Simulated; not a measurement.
# C3H11AlS: single points with varied inputs, part 2 of 2

Gaussian basis; the settings change from run to run. The steps go on from the part before.

## (7) BLYP/6-31G*

This run has finite nuclei, relativity set to scalar.

The input, in.yaml:

```yaml
crystal:
  periodic: [false, false, false]
  atoms:
    - {symbol: C, position_ang: [-0.487703, 1.300617, -1.334698]}
    - {symbol: Al, position_ang: [0.213215, -0.128167, -0.166682]}
    - {symbol: C, position_ang: [1.927080, 0.181903, 0.758413]}
    - {symbol: C, position_ang: [-0.358473, -1.982629, -0.517960]}
    - {symbol: S, position_ang: [-1.308709, 0.258982, 1.901809]}
    - {symbol: H, position_ang: [0.044146, 1.301270, -2.293624]}
    - {symbol: H, position_ang: [-0.357560, 2.301615, -0.909604]}
    - {symbol: H, position_ang: [-1.549687, 1.175372, -1.571713]}
    - {symbol: H, position_ang: [2.021135, 1.197526, 1.157295]}
    - {symbol: H, position_ang: [2.096866, -0.516698, 1.583971]}
    - {symbol: H, position_ang: [2.761383, 0.047224, 0.059791]}
    - {symbol: H, position_ang: [-0.166603, -2.653510, 0.325583]}
    - {symbol: H, position_ang: [0.194342, -2.390957, -1.372337]}
    - {symbol: H, position_ang: [-1.420690, -2.063019, -0.772180]}
    - {symbol: H, position_ang: [-1.161540, 1.593158, 1.962818]}
    - {symbol: H, position_ang: [-2.470400, 0.354716, 1.233419]}
basis:
  gaussian: {orbitals: "6-31G*", nuclear_model: gaussian}
hamiltonian: {xc: {name: BLYP}, pseudopotentials: {relativity: scalar}}
output: {forces: true}
```

Started as:

```bash
$ dft run in.yaml --threads 4 --pin off --events-out ev --progress --plain --max-ram 11315MiB
```

What it wrote, cut to the lines that bear on the results:

```text
Functional definition: BLYP
  name "BLYP"
  cite "Becke, Phys. Rev. A 38, 3098 (1988) doi:10.1103/PhysRevA.38.3098"
  cite "Lee, Yang & Parr, Phys. Rev. B 37, 785 (1988) doi:10.1103/PhysRevB.37.785"
[...]
1415 factors; their error is unknown
[...]
mean field -20757.74434950 eV, -762.8330347398 hartree, gradient 4.8e-5 eV, S^2 0.000000; 0 other end points of the search recorded, 0 dependent functions left out
[...]
reference -20757.74474509 eV, -762.8330492775 hartree; 29, 29 occupied and 76, 76 virtual orbitals, 1415 factors
Total energy: -20757.74474509 eV, -762.8330492775 hartree
Relativity: scalar
Atom 0 at    -0.487703     1.300617    -1.334698 Å, force     0.032112    -0.081539     0.080567 eV/Å
Atom 1 at     0.213215    -0.128167    -0.166682 Å, force     0.120958    -0.072665    -0.097199 eV/Å
[...]
Atom 6 at    -0.357560     2.301615    -0.909604 Å, force     0.022687     0.345175     0.093632 eV/Å
Atom 7 at    -1.549687     1.175372    -1.571713 Å, force    -0.341215     0.001029    -0.108454 eV/Å
Atom 8 at     2.021135     1.197526     1.157295 Å, force     0.077178     0.315035     0.142771 eV/Å
Atom 9 at     2.096866    -0.516698     1.583971 Å, force     0.092392    -0.202515     0.265287 eV/Å
Atom 10 at     2.761383     0.047224     0.059791 Å, force     0.285128    -0.034663    -0.190956 eV/Å
Atom 11 at    -0.166603    -2.653510     0.325583 Å, force     0.046451    -0.243613     0.241422 eV/Å
Atom 12 at     0.194342    -2.390957    -1.372337 Å, force     0.153983    -0.160428    -0.263775 eV/Å
Atom 13 at    -1.420690    -2.063019    -0.772180 Å, force    -0.334710    -0.074850    -0.089180 eV/Å
Atom 14 at    -1.161540     1.593158     1.962818 Å, force     0.029720     0.467510     0.076954 eV/Å
Atom 15 at    -2.470400     0.354716     1.233419 Å, force    -0.436385     0.025385    -0.184144 eV/Å
Dipole moment:    -0.454795     0.287853     0.326456 e Å
```

It took 1.6 s on 4 threads of Arm Neoverse V2, shared host.

Largest force 0.571 eV/Å, dipole 3.02 D.

## (8) B97/def2-mTZVP

Options: finite nuclei.

in.yaml: that of step 7 with these lines changed.

```diff
@@ -20,4 +20,4 @@
 basis:
-  gaussian: {orbitals: "6-31G*", nuclear_model: gaussian}
-hamiltonian: {xc: {name: BLYP}, pseudopotentials: {relativity: scalar}}
+  gaussian: {orbitals: def2-mTZVP, nuclear_model: gaussian}
+hamiltonian: {xc: {name: B97}}
 output: {forces: true}
```

The command is unchanged.

What it wrote, cut to the lines that bear on the results:

```text
Functional definition: B97
  name "B97"
  cite "Becke, J. Chem. Phys. 107, 8554 (1997) doi:10.1063/1.475007"
[...]
      + integral(e_c_pw_opposite_spin*poly(b97_u_opposite, cos0, cos1, cos2))
1310 factors; integrals over basis functions are off by at most 1.1e-3 eV
[...]
mean field -20721.30739557 eV, -761.4940013807 hartree, gradient 3.9e-5 eV, S^2 0.000000; 0 other end points of the search recorded, 0 dependent functions left out
[...]
reference -20721.30742796 eV, -761.4940025709 hartree; 29, 29 occupied and 105, 105 virtual orbitals, 1310 factors
Total energy: -20721.30742796 eV, -761.4940025709 hartree
Atom 0 at    -0.487703     1.300617    -1.334698 Å, force    -0.007382     0.025632    -0.030664 eV/Å
Atom 1 at     0.213215    -0.128167    -0.166682 Å, force     0.044265    -0.047567    -0.002342 eV/Å
[...]
Atom 6 at    -0.357560     2.301615    -0.909604 Å, force    -0.007035     0.092124    -0.014557 eV/Å
Atom 7 at    -1.549687     1.175372    -1.571713 Å, force    -0.072132     0.030367    -0.050761 eV/Å
Atom 8 at     2.021135     1.197526     1.157295 Å, force     0.057461     0.060301     0.044964 eV/Å
Atom 9 at     2.096866    -0.516698     1.583971 Å, force     0.050794    -0.025379     0.059847 eV/Å
Atom 10 at     2.761383     0.047224     0.059791 Å, force     0.089954     0.002935    -0.003794 eV/Å
Atom 11 at    -0.166603    -2.653510     0.325583 Å, force    -0.004046    -0.076722     0.029536 eV/Å
Atom 12 at     0.194342    -2.390957    -1.372337 Å, force     0.007388    -0.075074    -0.049896 eV/Å
Atom 13 at    -1.420690    -2.063019    -0.772180 Å, force    -0.069009    -0.058951    -0.025691 eV/Å
Atom 14 at    -1.161540     1.593158     1.962818 Å, force     0.038961     0.292485     0.051667 eV/Å
Atom 15 at    -2.470400     0.354716     1.233419 Å, force    -0.272498    -0.003391    -0.123317 eV/Å
Dipole moment:    -0.465183     0.288597     0.343770 e Å
```

It took 5.5 s on 4 threads of Arm Neoverse V2, shared host; peak memory 0.4 GiB.

Largest force 0.345 eV/Å, dipole 3.10 D.

## (9) MP2/pcseg-2

Options: atoms shaken by 0.15 Å.

The input, in.yaml:

```yaml
crystal:
  periodic: [false, false, false]
  atoms:
    - {symbol: C, position_ang: [-0.528521, 1.048514, -1.191639]}
    - {symbol: Al, position_ang: [0.172479, 0.183219, -0.098581]}
    - {symbol: C, position_ang: [1.874855, 0.467187, 0.948348]}
    - {symbol: C, position_ang: [-0.213098, -1.966254, -0.458682]}
    - {symbol: S, position_ang: [-1.536352, 0.190223, 1.624632]}
    - {symbol: H, position_ang: [-0.141789, 1.414583, -2.062160]}
    - {symbol: H, position_ang: [-0.271154, 2.696725, -0.770411]}
    - {symbol: H, position_ang: [-1.358946, 1.229378, -1.491006]}
    - {symbol: H, position_ang: [2.119192, 1.006056, 0.947453]}
    - {symbol: H, position_ang: [1.850889, -0.535331, 1.620230]}
    - {symbol: H, position_ang: [2.647968, 0.193124, 0.381515]}
    - {symbol: H, position_ang: [-0.120848, -2.732688, 0.128879]}
    - {symbol: H, position_ang: [0.132745, -2.505701, -1.372033]}
    - {symbol: H, position_ang: [-1.537805, -2.272262, -0.883327]}
    - {symbol: H, position_ang: [-1.079871, 1.488851, 2.069538]}
    - {symbol: H, position_ang: [-2.657918, 0.350735, 1.133508]}
basis:
  gaussian: {orbitals: pcseg-2}
hamiltonian: {xc: {name: HF}}
correlation: {method: mp2}
```

The command is unchanged.

What it wrote:

```text
Functional definition: HF
  name "HF"
  cite "Fock, Z. Phys. 61, 126 (1930) doi:10.1007/BF01340294"
  parent pbe
  exchange = exact_x
  correlation = 0
1785 factors; integrals over basis functions are off by at most 1.2e-3 eV
mean field evaluation 1: about -20632.6038 eV, gradient 6.5e1 eV
mean field evaluation 2: about -20632.8997 eV, gradient 6.5e1 eV
mean field evaluation 4: about -20644.0213 eV, gradient 5.0e0 eV
mean field evaluation 8: about -20644.1913 eV, gradient 5.4e-1 eV
mean field -20644.19346754 eV, -758.6601167953 hartree, gradient 4.1e-6 eV, S^2 0.000000; 0 other end points of the search recorded, 0 dependent functions left out; unrestricted orbitals would lower it
mean field evaluation 16: about -20644.1686 eV, gradient 5.3e0 eV
13 core orbitals not correlated: weight in the atoms' cores, before any rotation towards them, 1.000 or more for the frozen orbitals, at most 0.000 for the correlated occupied ones
reference -20644.19346754 eV, -758.6601167953 hartree; 16, 16 occupied and 283, 283 virtual orbitals, 1785 factors
second order -22.56481417 eV of doubles, -0.00000000 eV of singles
Total energy: -20666.75828171 eV, -759.4893584210 hartree
```

Run time: 7 s. Hardware: 4 threads of Arm Neoverse V2, shared host; peak memory 0.87 GiB.

## (10) B3LYP5/def2-mTZVPP

This run has unrestricted orbitals.

The input, in.yaml:

```yaml
crystal:
  periodic: [false, false, false]
  atoms:
    - {symbol: C, position_ang: [-0.487703, 1.300617, -1.334698]}
    - {symbol: Al, position_ang: [0.213215, -0.128167, -0.166682]}
    - {symbol: C, position_ang: [1.927080, 0.181903, 0.758413]}
    - {symbol: C, position_ang: [-0.358473, -1.982629, -0.517960]}
    - {symbol: S, position_ang: [-1.308709, 0.258982, 1.901809]}
    - {symbol: H, position_ang: [0.044146, 1.301270, -2.293624]}
    - {symbol: H, position_ang: [-0.357560, 2.301615, -0.909604]}
    - {symbol: H, position_ang: [-1.549687, 1.175372, -1.571713]}
    - {symbol: H, position_ang: [2.021135, 1.197526, 1.157295]}
    - {symbol: H, position_ang: [2.096866, -0.516698, 1.583971]}
    - {symbol: H, position_ang: [2.761383, 0.047224, 0.059791]}
    - {symbol: H, position_ang: [-0.166603, -2.653510, 0.325583]}
    - {symbol: H, position_ang: [0.194342, -2.390957, -1.372337]}
    - {symbol: H, position_ang: [-1.420690, -2.063019, -0.772180]}
    - {symbol: H, position_ang: [-1.161540, 1.593158, 1.962818]}
    - {symbol: H, position_ang: [-2.470400, 0.354716, 1.233419]}
basis:
  gaussian: {orbitals: def2-mTZVPP}
magnetization: {spin_polarized: true, initial_magnetization: 0}
hamiltonian: {xc: {name: B3LYP5}}
output: {forces: true}
```

Launched as before.

What it wrote, cut to the lines that bear on the results:

```text
Functional definition: B3LYP5
  name "B3LYP5"
  cite "Stephens, Devlin, Chabalowski & Frisch, J. Phys. Chem. 98, 11623 (1994) doi:10.1021/j100096a001"
  cite "Becke, Phys. Rev. A 38, 3098 (1988) doi:10.1103/PhysRevA.38.3098"
  cite "Lee, Yang & Parr, Phys. Rev. B 37, 785 (1988) doi:10.1103/PhysRevB.37.785"
  cite "Vosko, Wilk & Nusair, Can. J. Phys. 58, 1200 (1980) doi:10.1139/p80-159"
[...]
1501 factors; integrals over basis functions are off by at most 1.3e-3 eV
[...]
mean field -20720.65366536 eV, -761.4699772384 hartree, gradient 1.8e-5 eV, S^2 0.000000; 0 other end points of the search recorded, 0 dependent functions left out
[...]
reference -20720.65397084 eV, -761.4699884646 hartree; 29, 29 occupied and 132, 132 virtual orbitals, 1501 factors
Total energy: -20720.65397084 eV, -761.4699884646 hartree
[...]
Atom 6 at    -0.357560     2.301615    -0.909604 Å, force    -0.003595     0.028515    -0.013560 eV/Å
Atom 7 at    -1.549687     1.175372    -1.571713 Å, force    -0.017677     0.014887    -0.021373 eV/Å
Atom 8 at     2.021135     1.197526     1.157295 Å, force     0.026245     0.017157     0.013669 eV/Å
Atom 9 at     2.096866    -0.516698     1.583971 Å, force     0.027958    -0.007101     0.019647 eV/Å
Atom 10 at     2.761383     0.047224     0.059791 Å, force     0.036399     0.002309     0.008567 eV/Å
Atom 11 at    -0.166603    -2.653510     0.325583 Å, force    -0.001373    -0.034425     0.003429 eV/Å
Atom 12 at     0.194342    -2.390957    -1.372337 Å, force    -0.003598    -0.035104    -0.013786 eV/Å
Atom 13 at    -1.420690    -2.063019    -0.772180 Å, force    -0.019212    -0.025408    -0.011503 eV/Å
Atom 14 at    -1.161540     1.593158     1.962818 Å, force     0.024533     0.152719     0.036286 eV/Å
Atom 15 at    -2.470400     0.354716     1.233419 Å, force    -0.146199    -0.009946    -0.060217 eV/Å
Dipole moment:    -0.450376     0.259408     0.366745 e Å
```

Wall time 4.6 s (4 threads of Arm Neoverse V2, shared host); peak memory 0.57 GiB.

Largest force 0.254 eV/Å, dipole 3.06 D, ⟨S²⟩ 0.000.

## (11) The runs in one table

| level | charge | multiplicity | geometry | functions | energy (eV) | time |
| --- | --- | --- | --- | --- | --- | --- |
| B97/x2c-TZVPPall | 0 | 1 | shaken | 331 | -20764.691 | 64 s |
| r2SCANh/cc-pVTZ-DK | 0 | 1 | relaxed | 312 | -20764.676 | 13 s |
| r2SCAN/STO-3G | 0 | 1 | relaxed, point charge | 44 | -20483.394 | 2.6 s |
| r2SCAN0/aug-cc-pVTZ | 0 | 3 | relaxed | 491 | -20715.781 | 8.2 min |
| PBE0/cc-pVDZ | 0 | 1 | relaxed | 133 | -20712.533 | 9 s |
| BLYP/6-31G* | 0 | 1 | relaxed | 105 | -20757.745 | 1.6 s |
| B97/def2-mTZVP | 0 | 1 | relaxed | 134 | -20721.307 | 5.5 s |
| MP2/pcseg-2 | 0 | 1 | shaken | 312 | -20666.758 | 7 s |
| B3LYP5/def2-mTZVPP | 0 | 1 | relaxed | 161 | -20720.654 | 4.6 s |

## (12) What came out

This closing draws on all 2 parts.

```
                                         quantity                         value
                                             runs                             9
                                         quickest            BLYP/6-31G*, 1.6 s
                                          slowest  r2SCAN0/aug-cc-pVTZ, 8.2 min
spread of total energies, same state and geometry                       52.1 eV
                  dipole, same state and geometry                3.02 to 3.11 D
```

**Reading.** Run time spans a factor of 307, from BLYP/6-31G* to r2SCAN0/aug-cc-pVTZ. The jobs differ in tasks and options as well as level. Some of these runs are scalar-relativistic and others not, which shifts the totals of all-electron atoms past neon by several eV an atom and more; core potentials, where a basis has them, take the core out of the total altogether. At the PBE0-D4/def2-TZVP geometry and in the same state, the sound runs without point charges leave forces up to 0.57 eV/Å (BLYP/6-31G*). At that geometry and state the dipole changes by 3 % between the lowest and highest value.
